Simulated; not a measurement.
# C₂HCl₃Zr: a few steps of dynamics

What does C₂HCl₃Zr do in its first 50 fs with a Langevin thermostat, with the temperature set to 700 K?

Method: BLYP/def2-SVP; program: unnamed code, Gaussian basis.

### Step 1. The geometry

The structure was relaxed beforehand with PBE0-D4 in a triple-zeta def2 set. Zr takes the def2 core potential; no spin-orbit term is included.

SMILES `C#[C][Zr]([Cl])([Cl])[Cl]`, 7 atoms, charge 0, spin multiplicity 1.

Atoms are counted from 1 here; the program's logs count them from 0.

Bond lengths: C1–C2 1.216 Å, C1–H7 1.068 Å, C2–Zr3 2.151 Å, Zr3–Cl4 2.320 Å, Zr3–Cl5 2.320 Å, Zr3–Cl6 2.320 Å. Angles: C2–C1–H7 180.0°, C1–C2–Zr3 180.0°, C2–Zr3–Cl4 108.1°, C2–Zr3–Cl5 108.1°, C2–Zr3–Cl6 108.1°, Cl4–Zr3–Cl5 110.8°, Cl4–Zr3–Cl6 110.8°, Cl5–Zr3–Cl6 110.8°.

### Step 2. The run

Input file in.yaml:

```yaml
crystal:
  periodic: [false, false, false]
  atoms:
    - {symbol: C, position_ang: [1.848778, -1.264334, 0.254327]}
    - {symbol: C, position_ang: [0.851676, -0.582445, 0.117296]}
    - {symbol: Zr, position_ang: [-0.912151, 0.623705, -0.125441]}
    - {symbol: Cl, position_ang: [-2.674591, -0.778479, -0.680789]}
    - {symbol: Cl, position_ang: [-0.512559, 2.154367, -1.821961]}
    - {symbol: Cl, position_ang: [-1.325607, 1.710388, 1.881782]}
    - {symbol: H, position_ang: [2.724453, -1.863212, 0.374787]}
basis:
  gaussian: {orbitals: def2-SVP}
hamiltonian: {xc: {name: BLYP}}
md: {timestep: 1 fs, n_steps: 50, ensemble: nvt_langevin, temperature: 700, initial_velocities: maxwell_boltzmann, friction: 0.01, seed: 563}
```

Started as:

```
dft run in.yaml --threads 4 --pin off --events-out ev --progress --plain --max-ram 10444MiB
```

Standard output:

```text
Functional definition: BLYP
  name "BLYP"
  cite "Becke, Phys. Rev. A 38, 3098 (1988) doi:10.1103/PhysRevA.38.3098"
  cite "Lee, Yang & Parr, Phys. Rev. B 37, 785 (1988) doi:10.1103/PhysRevB.37.785"
  parameter beta = 0.0042
  parameter a = 0.04918
  parameter b = 0.132
  parameter c = 0.2533
  parameter d = 0.349
  exchange = b88_x(beta = beta)
  correlation = lyp_c(a = a, b = b, c = c, d = d)
1237 factors; their error is unknown
mean field evaluation 1: about -40921.1623 eV, gradient 5.0e1 eV
mean field evaluation 2: about -40799.9012 eV, gradient 1.8e2 eV
mean field evaluation 4: about -40923.5258 eV, gradient 4.4e1 eV
mean field evaluation 8: about -40928.5772 eV, gradient 3.7e-1 eV
mean field evaluation 16: about -40928.5237 eV, gradient 7.8e-5 eV
mean field -40928.52368598 eV, -1504.0955031100 hartree, gradient 7.8e-5 eV, S^2 0.000000; 0 other end points of the search recorded, 0 dependent functions left out
the calculation of the forces begins
reference -40928.52412890 eV, -1504.0955193870 hartree; 38, 38 occupied and 80, 80 virtual orbitals, 1237 factors
md step     0: t =     0.00 fs  T =   600.0 K  F+E_penalty+E_count = -40928.52368598 eV  E_kin = 0.542892 eV  (29 SCF iters)
these checks for a lower state are left out or cut short: starts, cluster_reference, orbital_swaps, neighbouring_geometries, increment
1237 factors; their error is unknown
mean field -40928.50241860 eV, -1504.0947215483 hartree, gradient 1.7e-5 eV, S^2 0.000000; 0 other end points of the search recorded, 0 dependent functions left out
the calculation of the forces begins
reference -40928.50286073 eV, -1504.0947377962 hartree; 38, 38 occupied and 80, 80 virtual orbitals, 1237 factors
md step     1: t =     1.00 fs  T =   500.1 K  F+E_penalty+E_count = -40928.50241860 eV  E_kin = 0.452539 eV  (32 SCF iters)
these checks for a lower state are left out or cut short: starts, cluster_reference, orbital_swaps, neighbouring_geometries, increment
1237 factors; their error is unknown
mean field -40928.48949810 eV, -1504.0942467285 hartree, gradient 1.7e-5 eV, S^2 0.000000; 0 other end points of the search recorded, 0 dependent functions left out
the calculation of the forces begins
reference -40928.48994012 eV, -1504.0942629727 hartree; 38, 38 occupied and 80, 80 virtual orbitals, 1237 factors
md step     2: t =     2.00 fs  T =   465.6 K  F+E_penalty+E_count = -40928.48949810 eV  E_kin = 0.421244 eV  (31 SCF iters)
[... from here on, the SCF cycles and remarks between the steps are left out ...]
md step     3: t =     3.00 fs  T =   563.9 K  F+E_penalty+E_count = -40928.51031004 eV  E_kin = 0.510231 eV  (32 SCF iters)
md step     4: t =     4.00 fs  T =   564.9 K  F+E_penalty+E_count = -40928.52598834 eV  E_kin = 0.511132 eV  (32 SCF iters)
md step     5: t =     5.00 fs  T =   544.5 K  F+E_penalty+E_count = -40928.49907254 eV  E_kin = 0.492641 eV  (32 SCF iters)
md step     6: t =     6.00 fs  T =   484.6 K  F+E_penalty+E_count = -40928.44761781 eV  E_kin = 0.438439 eV  (32 SCF iters)
md step     7: t =     7.00 fs  T =   466.4 K  F+E_penalty+E_count = -40928.41895658 eV  E_kin = 0.422009 eV  (32 SCF iters)
md step     8: t =     8.00 fs  T =   468.9 K  F+E_penalty+E_count = -40928.41704814 eV  E_kin = 0.424246 eV  (32 SCF iters)
md step     9: t =     9.00 fs  T =   489.0 K  F+E_penalty+E_count = -40928.41329506 eV  E_kin = 0.442425 eV  (32 SCF iters)
md step    10: t =    10.00 fs  T =   484.2 K  F+E_penalty+E_count = -40928.39567948 eV  E_kin = 0.438140 eV  (31 SCF iters)
md step    11: t =    11.00 fs  T =   433.7 K  F+E_penalty+E_count = -40928.37687979 eV  E_kin = 0.392427 eV  (32 SCF iters)
md step    12: t =    12.00 fs  T =   402.0 K  F+E_penalty+E_count = -40928.37426504 eV  E_kin = 0.363737 eV  (32 SCF iters)
md step    13: t =    13.00 fs  T =   393.1 K  F+E_penalty+E_count = -40928.37641262 eV  E_kin = 0.355653 eV  (32 SCF iters)
md step    14: t =    14.00 fs  T =   341.8 K  F+E_penalty+E_count = -40928.36194051 eV  E_kin = 0.309250 eV  (32 SCF iters)
md step    15: t =    15.00 fs  T =   311.6 K  F+E_penalty+E_count = -40928.32291835 eV  E_kin = 0.281966 eV  (32 SCF iters)
md step    16: t =    16.00 fs  T =   311.9 K  F+E_penalty+E_count = -40928.28314875 eV  E_kin = 0.282257 eV  (32 SCF iters)
md step    17: t =    17.00 fs  T =   368.0 K  F+E_penalty+E_count = -40928.27937053 eV  E_kin = 0.333008 eV  (31 SCF iters)
md step    18: t =    18.00 fs  T =   367.5 K  F+E_penalty+E_count = -40928.30344204 eV  E_kin = 0.332476 eV  (32 SCF iters)
md step    19: t =    19.00 fs  T =   341.5 K  F+E_penalty+E_count = -40928.31759686 eV  E_kin = 0.309008 eV  (31 SCF iters)
md step    20: t =    20.00 fs  T =   382.2 K  F+E_penalty+E_count = -40928.30876360 eV  E_kin = 0.345866 eV  (31 SCF iters)
md step    21: t =    21.00 fs  T =   404.2 K  F+E_penalty+E_count = -40928.30617935 eV  E_kin = 0.365721 eV  (32 SCF iters)
md step    22: t =    22.00 fs  T =   381.9 K  F+E_penalty+E_count = -40928.34033156 eV  E_kin = 0.345547 eV  (33 SCF iters)
md step    23: t =    23.00 fs  T =   369.0 K  F+E_penalty+E_count = -40928.36840684 eV  E_kin = 0.333902 eV  (33 SCF iters)
md step    24: t =    24.00 fs  T =   352.1 K  F+E_penalty+E_count = -40928.36191066 eV  E_kin = 0.318604 eV  (33 SCF iters)
md step    25: t =    25.00 fs  T =   344.3 K  F+E_penalty+E_count = -40928.34148446 eV  E_kin = 0.311504 eV  (33 SCF iters)
md step    26: t =    26.00 fs  T =   332.2 K  F+E_penalty+E_count = -40928.33509910 eV  E_kin = 0.300551 eV  (33 SCF iters)
md step    27: t =    27.00 fs  T =   410.7 K  F+E_penalty+E_count = -40928.35973175 eV  E_kin = 0.371602 eV  (33 SCF iters)
md step    28: t =    28.00 fs  T =   465.4 K  F+E_penalty+E_count = -40928.39848920 eV  E_kin = 0.421095 eV  (33 SCF iters)
md step    29: t =    29.00 fs  T =   444.2 K  F+E_penalty+E_count = -40928.41379715 eV  E_kin = 0.401899 eV  (31 SCF iters)
md step    30: t =    30.00 fs  T =   459.6 K  F+E_penalty+E_count = -40928.39688762 eV  E_kin = 0.415845 eV  (32 SCF iters)
md step    31: t =    31.00 fs  T =   461.4 K  F+E_penalty+E_count = -40928.38676469 eV  E_kin = 0.417463 eV  (31 SCF iters)
md step    32: t =    32.00 fs  T =   442.7 K  F+E_penalty+E_count = -40928.41544599 eV  E_kin = 0.400519 eV  (32 SCF iters)
md step    33: t =    33.00 fs  T =   473.6 K  F+E_penalty+E_count = -40928.43386477 eV  E_kin = 0.428535 eV  (32 SCF iters)
md step    34: t =    34.00 fs  T =   491.1 K  F+E_penalty+E_count = -40928.41029507 eV  E_kin = 0.444341 eV  (32 SCF iters)
md step    35: t =    35.00 fs  T =   443.6 K  F+E_penalty+E_count = -40928.36769293 eV  E_kin = 0.401362 eV  (31 SCF iters)
md step    36: t =    36.00 fs  T =   536.5 K  F+E_penalty+E_count = -40928.34241345 eV  E_kin = 0.485457 eV  (32 SCF iters)
md step    37: t =    37.00 fs  T =   541.7 K  F+E_penalty+E_count = -40928.34628928 eV  E_kin = 0.490150 eV  (32 SCF iters)
md step    38: t =    38.00 fs  T =   542.7 K  F+E_penalty+E_count = -40928.37737402 eV  E_kin = 0.491020 eV  (32 SCF iters)
md step    39: t =    39.00 fs  T =   658.6 K  F+E_penalty+E_count = -40928.39212222 eV  E_kin = 0.595919 eV  (32 SCF iters)
md step    40: t =    40.00 fs  T =   632.0 K  F+E_penalty+E_count = -40928.34140335 eV  E_kin = 0.571802 eV  (31 SCF iters)
md step    41: t =    41.00 fs  T =   501.3 K  F+E_penalty+E_count = -40928.25724601 eV  E_kin = 0.453570 eV  (31 SCF iters)
md step    42: t =    42.00 fs  T =   513.4 K  F+E_penalty+E_count = -40928.24929183 eV  E_kin = 0.464518 eV  (32 SCF iters)
md step    43: t =    43.00 fs  T =   594.3 K  F+E_penalty+E_count = -40928.30437508 eV  E_kin = 0.537778 eV  (32 SCF iters)
md step    44: t =    44.00 fs  T =   596.9 K  F+E_penalty+E_count = -40928.30722769 eV  E_kin = 0.540091 eV  (32 SCF iters)
md step    45: t =    45.00 fs  T =   528.1 K  F+E_penalty+E_count = -40928.25630211 eV  E_kin = 0.477849 eV  (32 SCF iters)
md step    46: t =    46.00 fs  T =   480.1 K  F+E_penalty+E_count = -40928.21175224 eV  E_kin = 0.434366 eV  (33 SCF iters)
md step    47: t =    47.00 fs  T =   457.3 K  F+E_penalty+E_count = -40928.21769736 eV  E_kin = 0.413733 eV  (32 SCF iters)
md step    48: t =    48.00 fs  T =   527.8 K  F+E_penalty+E_count = -40928.26622880 eV  E_kin = 0.477594 eV  (32 SCF iters)
md step    49: t =    49.00 fs  T =   530.1 K  F+E_penalty+E_count = -40928.30512630 eV  E_kin = 0.479627 eV  (32 SCF iters)
these checks for a lower state are left out or cut short: starts, cluster_reference, orbital_swaps, neighbouring_geometries, increment
1237 factors; their error is unknown
mean field -40928.28820690 eV, -1504.0868494134 hartree, gradient 2.2e-5 eV, S^2 0.000000; 0 other end points of the search recorded, 0 dependent functions left out
the calculation of the forces begins
reference -40928.28865261 eV, -1504.0868657931 hartree; 38, 38 occupied and 80, 80 virtual orbitals, 1237 factors
1237 factors; their error is unknown
mean field evaluation 416: about -40920.9337 eV, gradient 5.0e1 eV
mean field -40928.28820690 eV, -1504.0868494134 hartree, gradient 2.2e-5 eV, S^2 0.000000; 1 other end points of the search recorded, 0 dependent functions left out
the calculation of the forces begins
reference -40928.28865261 eV, -1504.0868657931 hartree; 38, 38 occupied and 80, 80 virtual orbitals, 1237 factors
md step    50: t =    50.00 fs  T =   490.6 K  F+E_penalty+E_count = -40928.28820690 eV  E_kin = 0.443875 eV  (32 SCF iters)
Total energy: -40928.28865261 eV, -1504.0868657931 hartree
Atom 0 at     1.685173    -1.349188     0.137244 Å, force    -0.295453     0.729028     0.648053 eV/Å
Atom 1 at     0.873811    -0.467023     0.453021 Å, force     0.234295    -0.370389    -0.269086 eV/Å
Atom 2 at    -0.860139     0.589696    -0.107677 Å, force    -1.327250     1.424522     0.309313 eV/Å
Atom 3 at    -2.600089    -0.873787    -0.725795 Å, force     0.116260    -0.102560     0.057427 eV/Å
Atom 4 at    -0.476785     1.951656    -2.062195 Å, force     0.020391    -0.286349     0.616427 eV/Å
Atom 5 at    -1.585934     1.728162     1.941995 Å, force     0.364215    -0.412393    -1.013350 eV/Å
Atom 6 at     2.498540    -2.017425     0.105864 Å, force     0.887543    -0.981859    -0.348784 eV/Å
Dipole moment:     0.411397    -0.334984    -0.055329 e Å
```

It took 87 s on 4 threads of Arm Neoverse V1, shared host.

### Step 3. Frames and traces

One row in 4; energies are counted from the first frame:

```csv
time (fs),T (K),potential (meV),Zr3–Cl6 (Å)
0.0,600,0.0,2.320
4.0,565,-2.3,2.284
8.0,469,106.6,2.255
12.0,402,149.4,2.241
16.0,312,240.5,2.249
20.0,382,214.9,2.270
24.0,352,161.8,2.298
28.0,465,125.2,2.326
32.0,443,108.2,2.356
36.0,537,181.3,2.382
40.0,632,182.3,2.408
44.0,597,216.5,2.434
48.0,528,257.5,2.452
```

Positions (Å) and forces (eV/Å) at 50.0 fs:

```xyz
7

C     1.685   -1.349    0.137   -0.295    0.729    0.648
C     0.874   -0.467    0.453    0.234   -0.370   -0.269
Zr   -0.860    0.590   -0.108   -1.327    1.425    0.309
Cl   -2.600   -0.874   -0.726    0.116   -0.103    0.057
Cl   -0.477    1.952   -2.062    0.020   -0.286    0.616
Cl   -1.586    1.728    1.942    0.364   -0.412   -1.013
H     2.499   -2.017    0.106    0.888   -0.982   -0.349
```

### Step 4. What came out

| quantity | value |
| --- | --- |
| length | 50 steps of 1.0 fs |
| temperature, first and last frame | 600, 491 K |
| temperature, second half | mean 496 K, from 332 to 659 K |
| swing of the potential | 314 meV |
| range of Zr3–Cl6 | 2.241 to 2.454 Å |

From 600 K at the start the temperature swings between 312 and 659 K: with 7 atoms it has no steady value yet; energy flows between kinetic and potential parts, and any thermostat adds or takes heat. The first value differs from the one set because the log counts other degrees of freedom than the draw of velocities did. Zr3–Cl6 swings most, by 0.21 Å; no bond breaks. A run of 50 fs gives no averages.
